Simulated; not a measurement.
**WCl₂F₄: reading failed and doubtful runs**

4 inputs were typed for WCl₂F₄. Each is run as it stands; the log then has to tell whether the result can be used.

The runs use an electronic-structure code, Gaussian basis; the settings change from run to run.

### 1 The molecule

The geometry comes from an earlier relaxation with PBE0-D4 in a triple-zeta def2 set; it is a stationary point, not always the lowest conformer. W takes a core potential in def2 sets; no spin-orbit term is included.

SMILES `[F][W]([F])([F])([F])([Cl])[Cl]`, 7 atoms, charge 0, spin multiplicity 1.

Atoms are counted from 1 here; the program's logs count them from 0.

Bond lengths: F1–W2 1.838 Å, W2–F3 1.838 Å, W2–F4 1.846 Å, W2–F5 1.846 Å, W2–Cl6 2.263 Å, W2–Cl7 2.263 Å. Angles: F1–W2–F3 176.5°, F1–W2–F4 88.7°, F1–W2–F5 88.7°, F1–W2–Cl6 91.2°, F1–W2–Cl7 91.2°, F3–W2–F4 88.7°, F3–W2–F5 88.7°, F3–W2–Cl6 91.2°, F3–W2–Cl7 91.2°, F4–W2–F5 87.1°, F4–W2–Cl6 177.0°, F4–W2–Cl7 89.9°, F5–W2–Cl6 89.9°, F5–W2–Cl7 177.0°, Cl6–W2–Cl7 93.1°.

### 2 Try 1

in.yaml reads:

```yaml
crystal:
  periodic: [false, false, false]
  atoms:
    - {symbol: F, position_ang: [-0.345801, -1.391697, 1.152943]}
    - {symbol: W, position_ang: [-0.037368, 0.020800, 0.018010]}
    - {symbol: F, position_ang: [0.181540, 1.483132, -1.073788]}
    - {symbol: F, position_ang: [-1.846799, 0.071292, -0.345263]}
    - {symbol: F, position_ang: [-0.383765, 1.170583, 1.420351]}
    - {symbol: Cl, position_ang: [2.161501, 0.033252, 0.554885]}
    - {symbol: Cl, position_ang: [0.270682, -1.387381, -1.727138]}
basis:
  gaussian: {orbitals: def2-mTZVPP, fitting: {mean_field: cc-pVTZ-jkfit}}
hamiltonian: {xc: {name: wB97}}
output: {forces: true}
```

Run with:

```
$ dft run in.yaml --threads 4 --pin off --events-out ev --progress --plain --max-ram 11315MiB
```

Log:

```text
Functional definition: wB97
  name "wB97"
  cite "Chai & Head-Gordon, J. Chem. Phys. 128, 084106 (2008) doi:10.1063/1.2834918"
  cite "Becke, J. Chem. Phys. 107, 8554 (1997) doi:10.1063/1.475007"
  parameter omega = 0.4/bohr
  parameter cx1 = 1.13116
  parameter cx2 = -2.74915
  parameter cx3 = 12.0900
  parameter cx4 = -5.71642
  parameter css1 = -2.55352
  parameter css2 = 11.8926
  parameter css3 = -26.9452
  parameter css4 = 17.0927
  parameter cos1 = 3.99051
  parameter cos2 = -17.0066
  parameter cos3 = 1.07292
  parameter cos4 = 8.88211
  # The coefficients of nought are those of the uniform gas.
  exchange = spin_sum(e_x_unif_sr(omega)*poly(b97_u_x, 1, cx1, cx2, cx3, cx4)) + exact_x_lr(omega)
  correlation = spin_sum(e_c_pw_same_spin*poly(b97_u_same, 1, css1, css2, css3, css4))
      + integral(e_c_pw_opposite_spin*poly(b97_u_opposite, 1, cos1, cos2, cos3, cos4))
Error: <dir> the basis set cc-pVTZ-JKFIT has no functions for W
```

It took 0.1 s on 4 threads of Arm Neoverse V2, shared host.

**Diagnosis.** The program refused the input. The fitting set named has no entry for an element of this molecule. Cure: leave the fitting key out, or name a set that covers all elements and suits the basis.

### 3 Try 2

in.yaml reads:

```yaml
crystal:
  periodic: [false, false, false]
  atoms:
    - {symbol: F, position_ang: [-0.760762, -3.061733, 2.536475]}
    - {symbol: W, position_ang: [-0.082209, 0.045760, 0.039621]}
    - {symbol: F, position_ang: [0.399388, 3.262889, -2.362333]}
    - {symbol: F, position_ang: [-4.062957, 0.156843, -0.759580]}
    - {symbol: F, position_ang: [-0.844282, 2.575282, 3.124772]}
    - {symbol: Cl, position_ang: [4.755301, 0.073154, 1.220748]}
    - {symbol: Cl, position_ang: [0.595500, -3.052239, -3.799703]}
basis:
  gaussian: {orbitals: def2-SVPD, nuclear_model: gaussian}
magnetization: {spin_polarized: true, initial_magnetization: 0}
hamiltonian: {xc: {name: wB97X}}
accuracy: high
output: {forces: true}
```

The command is unchanged.

Log:

```text
Functional definition: wB97X
  name "wB97X"
  cite "Chai & Head-Gordon, J. Chem. Phys. 128, 084106 (2008) doi:10.1063/1.2834918"
  cite "Becke, J. Chem. Phys. 107, 8554 (1997) doi:10.1063/1.475007"
  parameter omega = 0.3/bohr
  parameter cx = 0.157706
  parameter cx1 = 0.726479
  parameter cx2 = 1.04760
  parameter cx3 = -5.70635
  parameter cx4 = 13.2794
  parameter css1 = -4.33879
  parameter css2 = 18.2308
  parameter css3 = -31.7430
  parameter css4 = 17.2901
  parameter cos1 = 2.37031
  parameter cos2 = -11.3995
  parameter cos3 = 6.58405
  parameter cos4 = -3.78132
  # The coefficients of nought are those of the uniform gas.
  exchange = spin_sum(e_x_unif_sr(omega)*poly(b97_u_x, 1 - cx, cx1, cx2, cx3, cx4)) + cx*exact_x_sr(omega)
      + exact_x_lr(omega)
  correlation = spin_sum(e_c_pw_same_spin*poly(b97_u_same, 1, css1, css2, css3, css4))
      + integral(e_c_pw_opposite_spin*poly(b97_u_opposite, 1, cos1, cos2, cos3, cos4))
3422 factors; integrals over basis functions are off by at most 3.4e-8 eV
965 factors; integrals over basis functions are off by at most 1.8e-9 eV
mean field evaluation 1: about -37584.4222 eV, gradient 8.1e1 eV
mean field evaluation 2: about -34190.1725 eV, gradient 4.9e2 eV
mean field evaluation 4: about -36730.6508 eV, gradient 2.5e2 eV
mean field evaluation 8: about -37684.9977 eV, gradient 4.5e0 eV
mean field evaluation 16: about -37697.8241 eV, gradient 5.9e-1 eV
mean field evaluation 32: about -37698.7390 eV, gradient 6.4e-2 eV
Error: SIGTERM received: run cancelled behind 58 evaluations of the mean field
```

Run time: 1.8 min. Hardware: 4 threads of Arm Neoverse V2, shared host.

Diagnosis: Time ran out. The geometry is stretched to more than twice its size. The shortest distance is 4.04 Å (F1–W2), against 1.84 Å in the relaxed molecule. Cure: use the relaxed coordinates.

### 4 Try 3

in.yaml reads:

```yaml
crystal:
  periodic: [false, false, false]
  atoms:
    - {symbol: F, position_ang: [-0.653469, -2.629927, 2.178748]}
    - {symbol: W, position_ang: [-0.070615, 0.039306, 0.034033]}
    - {symbol: F, position_ang: [0.343061, 2.802714, -2.029166]}
    - {symbol: F, position_ang: [-3.489945, 0.134723, -0.652454]}
    - {symbol: F, position_ang: [-0.725211, 2.212082, 2.684075]}
    - {symbol: Cl, position_ang: [4.084646, 0.062837, 1.048582]}
    - {symbol: Cl, position_ang: [0.511514, -2.621772, -3.263819]}
basis:
  gaussian: {orbitals: def2-SVPD, nuclear_model: gaussian}
total_charge: 1
magnetization: {spin_polarized: true, initial_magnetization: 1}
hamiltonian: {xc: {name: revPBE}}
output: {forces: true}
```

The command is unchanged.

Log:

```text
Functional definition: revPBE
  name "revPBE"
  cite "Zhang & Yang, Phys. Rev. Lett. 80, 890 (1998) doi:10.1103/PhysRevLett.80.890"
  cite "Perdew, Burke & Ernzerhof, Phys. Rev. Lett. 77, 3865 (1996) doi:10.1103/PhysRevLett.77.3865"
  parameter kappa = 1.245
  parameter beta = 0.06672455060314922
  exchange = pbe_x(kappa = kappa, mu = beta*pi^2/3)
  correlation = pbe_c(beta = beta)
1608 factors; their error is unknown
mean field evaluation 1: about -37571.1299 eV, gradient 1.0e2 eV
mean field evaluation 2: about -33863.6423 eV, gradient 6.1e2 eV
mean field evaluation 4: about -36828.4440 eV, gradient 2.7e2 eV
mean field evaluation 8: about -37685.6560 eV, gradient 3.3e0 eV
mean field evaluation 16: about -37689.5950 eV, gradient 7.9e0 eV
mean field evaluation 32: about -37689.9385 eV, gradient 3.3e-2 eV
Error: SIGTERM received: run cancelled behind 62 evaluations of the mean field
```

It took 91 s on 4 threads of Arm Neoverse V2, shared host.

**Diagnosis.** Time ran out. The coordinates are in bohr but typed as ångström. The shortest distance is 3.47 Å (F1–W2), against 1.84 Å in the relaxed molecule. It also asks for charge 1 and multiplicity 2, another species or state than the molecule above. Fix: take the coordinates from the file in ångström, and set charge and spin to those of the species named.

### 5 Try 4

in.yaml reads:

```yaml
crystal:
  periodic: [false, false, false]
  atoms:
    - {symbol: F, position_ang: [-0.350418, -1.396734, 1.180849]}
    - {symbol: W, position_ang: [-0.033596, 0.047129, 0.098105]}
    - {symbol: F, position_ang: [0.180846, 1.567166, -1.101101]}
    - {symbol: F, position_ang: [-1.843193, 0.099392, -0.334026]}
    - {symbol: F, position_ang: [-0.416673, 1.112852, 1.398787]}
    - {symbol: Cl, position_ang: [2.181023, -0.014731, 0.574055]}
    - {symbol: Cl, position_ang: [0.255792, -1.396024, -1.723082]}
basis:
  gaussian: {orbitals: def2-SVPD}
total_charge: -1
magnetization: {spin_polarized: true, initial_magnetization: 1}
hamiltonian: {xc: {name: HF}}
correlation: {method: mp2, frozen_orbitals: {F: 9}}
output: {forces: true}
```

Same command.

Log:

```text
Functional definition: HF
  name "HF"
  cite "Fock, Z. Phys. 61, 126 (1930) doi:10.1007/BF01340294"
  parent pbe
  exchange = exact_x
  correlation = 0
Error: "frozen_orbitals" has no count for W
```

Wall time 0.05 s (4 threads of Arm Neoverse V2, shared host).

Diagnosis: Refused before any calculation. Frozen orbitals are typed for one element alone, and the program wants a count for each. It also asks for charge -1 and multiplicity 2, another species or state than the molecule above. Its coordinates are also moved off the relaxed structure (shortest distance 1.72 Å, against 1.84 Å), and have to be restored too. To mend it, leave frozen_orbitals out, or give every element a count that its core really has, and set charge and spin to those of the species named.

### 6 Summary

| try | level | ended | cause | time |
| --- | --- | --- | --- | --- |
| 1 | wB97/def2-mTZVPP | refused | the fitting set named has no entry for an element of this molecule | 0.1 s |
| 2 | wB97X/def2-SVPD | timeout | the geometry is stretched to more than twice its size | 1.8 min |
| 3 | revPBE/def2-SVPD | timeout | the coordinates are in bohr but typed as ångström | 91 s |
| 4 | MP2/def2-SVPD | refused | frozen orbitals are typed for one element alone, and the program wants a count for each | 0.05 s |

In words: 2 refused, 2 timeout. A refusal costs next to no computing time.
